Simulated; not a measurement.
# CH2Ga (quartet): PBE, r2SCAN, PBE0, B3LYP, wB97M-V, B2PLYP over vertical spin and charge gaps, cc-pVTZ, part 2 of 3

Gaussian basis; cc-pVTZ, all electrons in the functionals, frozen cores in the correlation of double hybrids and RPA. The steps go on from the part before.

## 15. PBE0, charge 1, triplet

in.yaml reads:

```yaml
crystal:
  periodic: [false, false, false]
  atoms:
    - {symbol: C, position_ang: [0.000000, 0.000000, 1.634303]}
    - {symbol: Ga, position_ang: [0.000000, 0.000000, -0.344779]}
    - {symbol: H, position_ang: [0.000000, 0.933392, 2.187576]}
    - {symbol: H, position_ang: [0.000000, -0.933392, 2.187576]}
basis:
  gaussian: {orbitals: cc-pVTZ}
total_charge: 1
magnetization: {spin_polarized: true, initial_magnetization: 2}
hamiltonian: {xc: {name: PBE0}}
output: {forces: true, orbitals: {seedname: orbitals}}
```

Launch:

```sh
> dft run in.yaml --threads 2 --pin off --events-out ev --progress --plain --max-ram 24576MiB --backend cuda --devices 0, --max-vram 18GiB
```

What it wrote (excerpt; [...] marks lines left out):

```text
Functional definition: PBE0
  name "PBE0"
  cite "Adamo & Barone, J. Chem. Phys. 110, 6158 (1999) doi:10.1063/1.478522"
  cite "Perdew, Burke & Ernzerhof, Phys. Rev. Lett. 77, 3865 (1996) doi:10.1103/PhysRevLett.77.3865"
  parent pbe
[...]
693 factors; their error is unknown
[...]
mean field -53430.35081415 eV, -1963.5291760275 hartree, gradient 2.5e-5 eV, S^2 2.011582; 0 other end points of the search recorded, 0 dependent functions left out
[...]
Total energy: -53430.35084341 eV, -1963.5291771028 hartree
Atom 0 at     0.000000     0.000000     1.634303 Å, force     0.000000    -0.000000     0.271452 eV/Å
Atom 1 at     0.000000     0.000000    -0.344779 Å, force     0.000000    -0.000000     0.166669 eV/Å
Atom 2 at     0.000000     0.933392     2.187576 Å, force    -0.000000     0.218042    -0.219060 eV/Å
Atom 3 at     0.000000    -0.933392     2.187576 Å, force    -0.000000    -0.218042    -0.219060 eV/Å
Dipole moment:    -0.000000     0.000000     0.084775 e Å
```

Wall time 2.5 s (1 × H100 (card shared with other runs) with 2 threads of AMD EPYC 7R13, shared host); peak host memory 0.79 GiB.

From the report: ⟨S²⟩ of the determinant 2.012 (pure triplet: 2.00).

From charge 0, quartet: +564.4 kJ/mol.

## 16. PBE0, charge 1, quintet

Edit in.yaml of step 15 so:

```diff
@@ -10,4 +10,4 @@
 total_charge: 1
-magnetization: {spin_polarized: true, initial_magnetization: 2}
+magnetization: {spin_polarized: true, initial_magnetization: 4}
 hamiltonian: {xc: {name: PBE0}}
-output: {forces: true, orbitals: {seedname: orbitals}}
+output: {orbitals: {seedname: orbitals}}
```

Launched as before.

What it wrote (excerpt; [...] marks lines left out):

```text
Functional definition: PBE0
  name "PBE0"
  cite "Adamo & Barone, J. Chem. Phys. 110, 6158 (1999) doi:10.1063/1.478522"
  cite "Perdew, Burke & Ernzerhof, Phys. Rev. Lett. 77, 3865 (1996) doi:10.1103/PhysRevLett.77.3865"
  parent pbe
[...]
693 factors; their error is unknown
[...]
mean field -53423.67688232 eV, -1963.2839135563 hartree, gradient 1.1e-5 eV, S^2 6.005302; 1 other end points of the search recorded, 0 dependent functions left out
reference -53423.67691158 eV, -1963.2839146316 hartree; 21, 17 occupied and 80, 84 virtual orbitals, 693 factors
Total energy: -53423.67691158 eV, -1963.2839146316 hartree
```

Wall time 12 s (1 × H100 (card shared with other runs) with 2 threads of AMD EPYC 7R13, shared host); peak host memory 0.78 GiB.

From the report: ⟨S²⟩ of the determinant 6.005 (pure quintet: 6.00).

From charge 0, quartet: +1208.3 kJ/mol.

## 17. B3LYP, charge 0, quartet

Edit in.yaml of step 16 so:

```diff
@@ -9,5 +9,3 @@
   gaussian: {orbitals: cc-pVTZ}
-total_charge: 1
-magnetization: {spin_polarized: true, initial_magnetization: 4}
-hamiltonian: {xc: {name: PBE0}}
-output: {orbitals: {seedname: orbitals}}
+magnetization: {spin_polarized: true, initial_magnetization: 3}
+hamiltonian: {xc: {name: B3LYP}}
```

The command is unchanged.

What it wrote (excerpt; [...] marks lines left out):

```text
Functional definition: B3LYP
  name "B3LYP"
  cite "Stephens, Devlin, Chabalowski & Frisch, J. Phys. Chem. 98, 11623 (1994) doi:10.1021/j100096a001"
  cite "Becke, Phys. Rev. A 38, 3098 (1988) doi:10.1103/PhysRevA.38.3098"
  cite "Lee, Yang & Parr, Phys. Rev. B 37, 785 (1988) doi:10.1103/PhysRevB.37.785"
  cite "Vosko, Wilk & Nusair, Can. J. Phys. 58, 1200 (1980) doi:10.1139/p80-159"
[...]
676 factors; their error is unknown
[...]
mean field -53445.81725335 eV, -1964.0975571844 hartree, gradient 1.8e-5 eV, S^2 3.756361; 4 other end points of the search recorded, 0 dependent functions left out
reference -53445.81744475 eV, -1964.0975642183 hartree; 21, 18 occupied and 80, 83 virtual orbitals, 676 factors
Total energy: -53445.81744475 eV, -1964.0975642183 hartree
```

Wall time 8.5 s (1 × H100 (card shared with other runs) with 2 threads of AMD EPYC 7R13, shared host); peak host memory 0.78 GiB.

From the report: ⟨S²⟩ of the determinant 3.756 (pure quartet: 3.75).

## 18. B3LYP, charge 0, doublet

Edit in.yaml of step 17 so:

```diff
@@ -9,3 +9,3 @@
   gaussian: {orbitals: cc-pVTZ}
-magnetization: {spin_polarized: true, initial_magnetization: 3}
+magnetization: {spin_polarized: true, initial_magnetization: 1}
 hamiltonian: {xc: {name: B3LYP}}
```

Same command.

What it wrote (excerpt; [...] marks lines left out):

```text
Functional definition: B3LYP
  name "B3LYP"
  cite "Stephens, Devlin, Chabalowski & Frisch, J. Phys. Chem. 98, 11623 (1994) doi:10.1021/j100096a001"
  cite "Becke, Phys. Rev. A 38, 3098 (1988) doi:10.1103/PhysRevA.38.3098"
  cite "Lee, Yang & Parr, Phys. Rev. B 37, 785 (1988) doi:10.1103/PhysRevB.37.785"
  cite "Vosko, Wilk & Nusair, Can. J. Phys. 58, 1200 (1980) doi:10.1139/p80-159"
[...]
676 factors; their error is unknown
[...]
mean field -53448.19743872 eV, -1964.1850273836 hartree, gradient 4.0e-5 eV, S^2 0.753474; 3 other end points of the search recorded, 0 dependent functions left out
reference -53448.19763388 eV, -1964.1850345555 hartree; 20, 19 occupied and 81, 82 virtual orbitals, 676 factors
Total energy: -53448.19763388 eV, -1964.1850345555 hartree
```

Run time: 7 s. Hardware: 1 × H100 (card shared with other runs) with 2 threads of AMD EPYC 7R13, shared host; peak host memory 0.79 GiB.

From the report: ⟨S²⟩ of the determinant 0.753 (pure doublet: 0.75).

From charge 0, quartet: -229.7 kJ/mol.

## 19. B3LYP, charge 0, sextet

Edit in.yaml of step 18 so:

```diff
@@ -9,3 +9,3 @@
   gaussian: {orbitals: cc-pVTZ}
-magnetization: {spin_polarized: true, initial_magnetization: 1}
+magnetization: {spin_polarized: true, initial_magnetization: 5}
 hamiltonian: {xc: {name: B3LYP}}
```

The command is unchanged.

What it wrote (excerpt; [...] marks lines left out):

```text
Functional definition: B3LYP
  name "B3LYP"
  cite "Stephens, Devlin, Chabalowski & Frisch, J. Phys. Chem. 98, 11623 (1994) doi:10.1021/j100096a001"
  cite "Becke, Phys. Rev. A 38, 3098 (1988) doi:10.1103/PhysRevA.38.3098"
  cite "Lee, Yang & Parr, Phys. Rev. B 37, 785 (1988) doi:10.1103/PhysRevB.37.785"
  cite "Vosko, Wilk & Nusair, Can. J. Phys. 58, 1200 (1980) doi:10.1139/p80-159"
[...]
676 factors; their error is unknown
[...]
mean field -53438.77513240 eV, -1963.8387640129 hartree, gradient 6.6e-5 eV, S^2 8.754885; 0 other end points of the search recorded, 0 dependent functions left out
reference -53438.77532888 eV, -1963.8387712335 hartree; 22, 17 occupied and 79, 84 virtual orbitals, 676 factors
Total energy: -53438.77532888 eV, -1963.8387712335 hartree
```

Run time: 9 s. Hardware: 1 × H100 (card shared with other runs) with 2 threads of AMD EPYC 7R13, shared host; peak host memory 0.78 GiB.

From the report: ⟨S²⟩ of the determinant 8.755 (pure sextet: 8.75).

From charge 0, quartet: +679.5 kJ/mol.

## 20. B3LYP, charge 1, triplet

Edit in.yaml of step 19 so:

```diff
@@ -9,3 +9,4 @@
   gaussian: {orbitals: cc-pVTZ}
-magnetization: {spin_polarized: true, initial_magnetization: 5}
+total_charge: 1
+magnetization: {spin_polarized: true, initial_magnetization: 2}
 hamiltonian: {xc: {name: B3LYP}}
```

The command is unchanged.

What it wrote (excerpt; [...] marks lines left out):

```text
Functional definition: B3LYP
  name "B3LYP"
  cite "Stephens, Devlin, Chabalowski & Frisch, J. Phys. Chem. 98, 11623 (1994) doi:10.1021/j100096a001"
  cite "Becke, Phys. Rev. A 38, 3098 (1988) doi:10.1103/PhysRevA.38.3098"
  cite "Lee, Yang & Parr, Phys. Rev. B 37, 785 (1988) doi:10.1103/PhysRevB.37.785"
  cite "Vosko, Wilk & Nusair, Can. J. Phys. 58, 1200 (1980) doi:10.1139/p80-159"
[...]
676 factors; their error is unknown
[...]
mean field -53440.04601466 eV, -1963.8854680745 hartree, gradient 1.7e-5 eV, S^2 2.008950; 0 other end points of the search recorded, 0 dependent functions left out
reference -53440.04621595 eV, -1963.8854754718 hartree; 20, 18 occupied and 81, 83 virtual orbitals, 676 factors
Total energy: -53440.04621595 eV, -1963.8854754718 hartree
```

It took 3 s on 1 × H100 (card shared with other runs) with 2 threads of AMD EPYC 7R13, shared host; peak host memory 0.78 GiB.

From the report: ⟨S²⟩ of the determinant 2.009 (pure triplet: 2.00).

From charge 0, quartet: +556.8 kJ/mol.

## 21. B3LYP, charge 1, quintet

Edit in.yaml of step 20 so:

```diff
@@ -10,3 +10,3 @@
 total_charge: 1
-magnetization: {spin_polarized: true, initial_magnetization: 2}
+magnetization: {spin_polarized: true, initial_magnetization: 4}
 hamiltonian: {xc: {name: B3LYP}}
```

Launched as before.

What it wrote (excerpt; [...] marks lines left out):

```text
Functional definition: B3LYP
  name "B3LYP"
  cite "Stephens, Devlin, Chabalowski & Frisch, J. Phys. Chem. 98, 11623 (1994) doi:10.1021/j100096a001"
  cite "Becke, Phys. Rev. A 38, 3098 (1988) doi:10.1103/PhysRevA.38.3098"
  cite "Lee, Yang & Parr, Phys. Rev. B 37, 785 (1988) doi:10.1103/PhysRevB.37.785"
  cite "Vosko, Wilk & Nusair, Can. J. Phys. 58, 1200 (1980) doi:10.1139/p80-159"
[...]
676 factors; their error is unknown
[...]
mean field -53433.03980815 eV, -1963.6279947342 hartree, gradient 1.2e-5 eV, S^2 6.004069; 1 other end points of the search recorded, 0 dependent functions left out
reference -53433.04000990 eV, -1963.6280021486 hartree; 21, 17 occupied and 80, 84 virtual orbitals, 676 factors
Total energy: -53433.04000990 eV, -1963.6280021486 hartree
```

It took 10 s on 1 × H100 (card shared with other runs) with 2 threads of AMD EPYC 7R13, shared host; peak host memory 0.78 GiB.

From the report: ⟨S²⟩ of the determinant 6.004 (pure quintet: 6.00).

From charge 0, quartet: +1232.8 kJ/mol.

## 22. wB97M-V, charge 0, quartet

Edit in.yaml of step 21 so:

```diff
@@ -9,4 +9,4 @@
   gaussian: {orbitals: cc-pVTZ}
-total_charge: 1
-magnetization: {spin_polarized: true, initial_magnetization: 4}
-hamiltonian: {xc: {name: B3LYP}}
+magnetization: {spin_polarized: true, initial_magnetization: 3}
+hamiltonian: {xc: {name: wB97M-V}}
+output: {forces: true, orbitals: {seedname: orbitals}}
```

The command is unchanged.

What it wrote:

```text
Functional definition: wB97M-V
  name "wB97M-V"
  cite "Mardirossian & Head-Gordon, J. Chem. Phys. 144, 214110 (2016) doi:10.1063/1.4952647"
  cite "Becke, J. Chem. Phys. 107, 8554 (1997) doi:10.1063/1.475007"
  cite "Vydrov & Van Voorhis, J. Chem. Phys. 133, 244103 (2010) doi:10.1063/1.3521275"
  # Of w^i u^j: cxij and so on, Table III.
  parameter omega = 0.3/bohr
  parameter cx = 0.15
  parameter cx01 = 1.007
  parameter cx10 = 0.259
  parameter css00 = 0.443
  parameter css04 = -1.437
  parameter css10 = -4.535
  parameter css20 = -3.390
  parameter css43 = 4.278
  parameter cos00 = 1.000
  parameter cos10 = 1.358
  parameter cos20 = 2.924
  parameter cos21 = -8.812
  parameter cos60 = -1.390
  parameter cos61 = 9.142
  parameter b = 6.0
  parameter c = 0.01
  gx(w, u) = 1 - cx + cx01*u + cx10*w
  gss(w, u) = css00 + css04*u^4 + css10*w + css20*w^2 + css43*w^4*u^3
  gos(w, u) = cos00 + cos10*w + (cos20 + cos21*u)*w^2 + (cos60 + cos61*u)*w^6
  exchange = spin_sum(e_x_unif_sr(omega)*gx(b97_w, b97_u_x)) + cx*exact_x_sr(omega) + exact_x_lr(omega)
  correlation = spin_sum(e_c_pw_mod_same_spin*gss(b97_w, b97_u_same))
      + integral(e_c_pw_mod_opposite_spin*gos(b97_w_opposite, b97_u_opposite)) + vv10(b, c)
664 factors; their error is unknown
163 factors; integrals over basis functions are off by at most 1.6e-5 eV
mean field evaluation 1: about -53438.8001 eV, gradient 1.9e1 eV
mean field evaluation 2: about -53439.4482 eV, gradient 1.6e1 eV
mean field evaluation 4: about -53440.6881 eV, gradient 5.9e-1 eV
mean field evaluation 8: about -53440.8119 eV, gradient 3.7e-2 eV
mean field evaluation 16: about -53440.8119 eV, gradient 5.4e-5 eV
mean field -53440.81190433 eV, -1963.9136140009 hartree, gradient 2.7e-5 eV, S^2 3.757620; 1 other end points of the search recorded, 0 dependent functions left out
the calculation of the forces begins
reference -53440.81193896 eV, -1963.9136152733 hartree; 21, 18 occupied and 80, 83 virtual orbitals, 664 factors
Total energy: -53440.81193896 eV, -1963.9136152733 hartree
Atom 0 at     0.000000     0.000000     1.634303 Å, force     0.000000    -0.000000     0.209682 eV/Å
Atom 1 at     0.000000     0.000000    -0.344779 Å, force     0.000000     0.000000    -0.029775 eV/Å
Atom 2 at     0.000000     0.933392     2.187576 Å, force    -0.000000    -0.119431    -0.089954 eV/Å
Atom 3 at     0.000000    -0.933392     2.187576 Å, force    -0.000000     0.119431    -0.089954 eV/Å
Dipole moment:    -0.000000     0.000000     0.201474 e Å
```

It took 12 s on 1 × H100 (card shared with other runs) with 2 threads of AMD EPYC 7R13, shared host; peak host memory 0.85 GiB.

From the report: ⟨S²⟩ of the determinant 3.758 (pure quartet: 3.75).

## 23. wB97M-V, charge 0, doublet

Edit in.yaml of step 22 so:

```diff
@@ -9,4 +9,4 @@
   gaussian: {orbitals: cc-pVTZ}
-magnetization: {spin_polarized: true, initial_magnetization: 3}
+magnetization: {spin_polarized: true, initial_magnetization: 1}
 hamiltonian: {xc: {name: wB97M-V}}
-output: {forces: true, orbitals: {seedname: orbitals}}
+output: {orbitals: {seedname: orbitals}}
```

Launched as before.

What it wrote (excerpt; [...] marks lines left out):

```text
Functional definition: wB97M-V
  name "wB97M-V"
  cite "Mardirossian & Head-Gordon, J. Chem. Phys. 144, 214110 (2016) doi:10.1063/1.4952647"
  cite "Becke, J. Chem. Phys. 107, 8554 (1997) doi:10.1063/1.475007"
  cite "Vydrov & Van Voorhis, J. Chem. Phys. 133, 244103 (2010) doi:10.1063/1.3521275"
  # Of w^i u^j: cxij and so on, Table III.
[...]
  gx(w, u) = 1 - cx + cx01*u + cx10*w
[...]
      + integral(e_c_pw_mod_opposite_spin*gos(b97_w_opposite, b97_u_opposite)) + vv10(b, c)
664 factors; their error is unknown
163 factors; integrals over basis functions are off by at most 1.6e-5 eV
[...]
mean field -53443.18936654 eV, -1964.0009841255 hartree, gradient 1.8e-5 eV, S^2 0.752929; 2 other end points of the search recorded, 0 dependent functions left out
reference -53443.18940211 eV, -1964.0009854326 hartree; 20, 19 occupied and 81, 82 virtual orbitals, 664 factors
Total energy: -53443.18940211 eV, -1964.0009854326 hartree
```

Run time: 6.5 s. Hardware: 1 × H100 (card shared with other runs) with 2 threads of AMD EPYC 7R13, shared host; peak host memory 0.85 GiB.

From the report: ⟨S²⟩ of the determinant 0.753 (pure doublet: 0.75).

From charge 0, quartet: -229.4 kJ/mol.

## 24. wB97M-V, charge 0, sextet

Edit in.yaml of step 23 so:

```diff
@@ -9,4 +9,4 @@
   gaussian: {orbitals: cc-pVTZ}
-magnetization: {spin_polarized: true, initial_magnetization: 1}
+magnetization: {spin_polarized: true, initial_magnetization: 5}
 hamiltonian: {xc: {name: wB97M-V}}
-output: {orbitals: {seedname: orbitals}}
+output: {forces: true, orbitals: {seedname: orbitals}}
```

Same command.

What it wrote:

```text
Functional definition: wB97M-V
  name "wB97M-V"
  cite "Mardirossian & Head-Gordon, J. Chem. Phys. 144, 214110 (2016) doi:10.1063/1.4952647"
  cite "Becke, J. Chem. Phys. 107, 8554 (1997) doi:10.1063/1.475007"
  cite "Vydrov & Van Voorhis, J. Chem. Phys. 133, 244103 (2010) doi:10.1063/1.3521275"
  # Of w^i u^j: cxij and so on, Table III.
  parameter omega = 0.3/bohr
  parameter cx = 0.15
  parameter cx01 = 1.007
  parameter cx10 = 0.259
  parameter css00 = 0.443
  parameter css04 = -1.437
  parameter css10 = -4.535
  parameter css20 = -3.390
  parameter css43 = 4.278
  parameter cos00 = 1.000
  parameter cos10 = 1.358
  parameter cos20 = 2.924
  parameter cos21 = -8.812
  parameter cos60 = -1.390
  parameter cos61 = 9.142
  parameter b = 6.0
  parameter c = 0.01
  gx(w, u) = 1 - cx + cx01*u + cx10*w
  gss(w, u) = css00 + css04*u^4 + css10*w + css20*w^2 + css43*w^4*u^3
  gos(w, u) = cos00 + cos10*w + (cos20 + cos21*u)*w^2 + (cos60 + cos61*u)*w^6
  exchange = spin_sum(e_x_unif_sr(omega)*gx(b97_w, b97_u_x)) + cx*exact_x_sr(omega) + exact_x_lr(omega)
  correlation = spin_sum(e_c_pw_mod_same_spin*gss(b97_w, b97_u_same))
      + integral(e_c_pw_mod_opposite_spin*gos(b97_w_opposite, b97_u_opposite)) + vv10(b, c)
664 factors; their error is unknown
163 factors; integrals over basis functions are off by at most 1.6e-5 eV
mean field evaluation 1: about -53432.8789 eV, gradient 1.4e1 eV
mean field evaluation 2: about -53433.5656 eV, gradient 8.9e0 eV
mean field evaluation 4: about -53433.8217 eV, gradient 5.6e-1 eV
mean field evaluation 8: about -53433.9436 eV, gradient 1.1e-1 eV
mean field evaluation 16: about -53433.9436 eV, gradient 2.2e-5 eV
mean field -53433.94364438 eV, -1963.6612101032 hartree, gradient 2.2e-5 eV, S^2 8.754704; 0 other end points of the search recorded, 0 dependent functions left out
the calculation of the forces begins
reference -53433.94367741 eV, -1963.6612113169 hartree; 22, 17 occupied and 79, 84 virtual orbitals, 664 factors
Total energy: -53433.94367741 eV, -1963.6612113169 hartree
Atom 0 at     0.000000     0.000000     1.634303 Å, force     0.000000    -0.000000     5.995614 eV/Å
Atom 1 at     0.000000     0.000000    -0.344779 Å, force    -0.000000     0.000000    -4.229398 eV/Å
Atom 2 at     0.000000     0.933392     2.187576 Å, force    -0.000000     0.762829    -0.883108 eV/Å
Atom 3 at     0.000000    -0.933392     2.187576 Å, force    -0.000000    -0.762829    -0.883108 eV/Å
Dipole moment:    -0.000000     0.000000     0.837785 e Å
```

Wall time 7 s (1 × H100 (card shared with other runs) with 2 threads of AMD EPYC 7R13, shared host); peak host memory 0.84 GiB.

From the report: ⟨S²⟩ of the determinant 8.755 (pure sextet: 8.75).

From charge 0, quartet: +662.7 kJ/mol.

## 25. wB97M-V, charge 1, triplet

Edit in.yaml of step 24 so:

```diff
@@ -9,3 +9,4 @@
   gaussian: {orbitals: cc-pVTZ}
-magnetization: {spin_polarized: true, initial_magnetization: 5}
+total_charge: 1
+magnetization: {spin_polarized: true, initial_magnetization: 2}
 hamiltonian: {xc: {name: wB97M-V}}
```

Same command.

What it wrote:

```text
Functional definition: wB97M-V
  name "wB97M-V"
  cite "Mardirossian & Head-Gordon, J. Chem. Phys. 144, 214110 (2016) doi:10.1063/1.4952647"
  cite "Becke, J. Chem. Phys. 107, 8554 (1997) doi:10.1063/1.475007"
  cite "Vydrov & Van Voorhis, J. Chem. Phys. 133, 244103 (2010) doi:10.1063/1.3521275"
  # Of w^i u^j: cxij and so on, Table III.
  parameter omega = 0.3/bohr
  parameter cx = 0.15
  parameter cx01 = 1.007
  parameter cx10 = 0.259
  parameter css00 = 0.443
  parameter css04 = -1.437
  parameter css10 = -4.535
  parameter css20 = -3.390
  parameter css43 = 4.278
  parameter cos00 = 1.000
  parameter cos10 = 1.358
  parameter cos20 = 2.924
  parameter cos21 = -8.812
  parameter cos60 = -1.390
  parameter cos61 = 9.142
  parameter b = 6.0
  parameter c = 0.01
  gx(w, u) = 1 - cx + cx01*u + cx10*w
  gss(w, u) = css00 + css04*u^4 + css10*w + css20*w^2 + css43*w^4*u^3
  gos(w, u) = cos00 + cos10*w + (cos20 + cos21*u)*w^2 + (cos60 + cos61*u)*w^6
  exchange = spin_sum(e_x_unif_sr(omega)*gx(b97_w, b97_u_x)) + cx*exact_x_sr(omega) + exact_x_lr(omega)
  correlation = spin_sum(e_c_pw_mod_same_spin*gss(b97_w, b97_u_same))
      + integral(e_c_pw_mod_opposite_spin*gos(b97_w_opposite, b97_u_opposite)) + vv10(b, c)
664 factors; their error is unknown
163 factors; integrals over basis functions are off by at most 1.6e-5 eV
mean field evaluation 1: about -53426.2940 eV, gradient 4.0e1 eV
mean field evaluation 2: about -53426.4642 eV, gradient 3.8e1 eV
mean field evaluation 4: about -53434.9582 eV, gradient 1.5e0 eV
mean field evaluation 8: about -53435.0993 eV, gradient 1.4e-1 eV
mean field evaluation 16: about -53435.0996 eV, gradient 2.8e-5 eV
mean field -53435.09962025 eV, -1963.7036914327 hartree, gradient 2.8e-5 eV, S^2 2.011330; 0 other end points of the search recorded, 0 dependent functions left out
the calculation of the forces begins
reference -53435.09965973 eV, -1963.7036928836 hartree; 20, 18 occupied and 81, 83 virtual orbitals, 664 factors
Total energy: -53435.09965973 eV, -1963.7036928836 hartree
Atom 0 at     0.000000     0.000000     1.634303 Å, force     0.000000    -0.000000     0.511369 eV/Å
Atom 1 at     0.000000     0.000000    -0.344779 Å, force    -0.000000    -0.000000     0.096306 eV/Å
Atom 2 at     0.000000     0.933392     2.187576 Å, force    -0.000000     0.131438    -0.303837 eV/Å
Atom 3 at     0.000000    -0.933392     2.187576 Å, force    -0.000000    -0.131438    -0.303837 eV/Å
Dipole moment:    -0.000000     0.000000     0.092940 e Å
```

It took 7 s on 1 × H100 (card shared with other runs) with 2 threads of AMD EPYC 7R13, shared host; peak host memory 0.84 GiB.

From the report: ⟨S²⟩ of the determinant 2.011 (pure triplet: 2.00).

From charge 0, quartet: +551.2 kJ/mol.

## 26. wB97M-V, charge 1, quintet

Edit in.yaml of step 25 so:

```diff
@@ -10,4 +10,4 @@
 total_charge: 1
-magnetization: {spin_polarized: true, initial_magnetization: 2}
+magnetization: {spin_polarized: true, initial_magnetization: 4}
 hamiltonian: {xc: {name: wB97M-V}}
-output: {forces: true, orbitals: {seedname: orbitals}}
+output: {orbitals: {seedname: orbitals}}
```

The command is unchanged.

What it wrote (excerpt; [...] marks lines left out):

```text
Functional definition: wB97M-V
  name "wB97M-V"
  cite "Mardirossian & Head-Gordon, J. Chem. Phys. 144, 214110 (2016) doi:10.1063/1.4952647"
  cite "Becke, J. Chem. Phys. 107, 8554 (1997) doi:10.1063/1.475007"
  cite "Vydrov & Van Voorhis, J. Chem. Phys. 133, 244103 (2010) doi:10.1063/1.3521275"
  # Of w^i u^j: cxij and so on, Table III.
[...]
  gx(w, u) = 1 - cx + cx01*u + cx10*w
[...]
      + integral(e_c_pw_mod_opposite_spin*gos(b97_w_opposite, b97_u_opposite)) + vv10(b, c)
664 factors; their error is unknown
163 factors; integrals over basis functions are off by at most 1.6e-5 eV
[...]
mean field -53428.20485406 eV, -1963.4503134489 hartree, gradient 8.4e-6 eV, S^2 6.003810; 1 other end points of the search recorded, 0 dependent functions left out
reference -53428.20489089 eV, -1963.4503148023 hartree; 21, 17 occupied and 80, 84 virtual orbitals, 664 factors
Total energy: -53428.20489089 eV, -1963.4503148023 hartree
```

It took 14 s on 1 × H100 (card shared with other runs) with 2 threads of AMD EPYC 7R13, shared host; peak host memory 0.85 GiB.

From the report: ⟨S²⟩ of the determinant 6.004 (pure quintet: 6.00).

From charge 0, quartet: +1216.4 kJ/mol.

(Continued in part 3 of 3.)
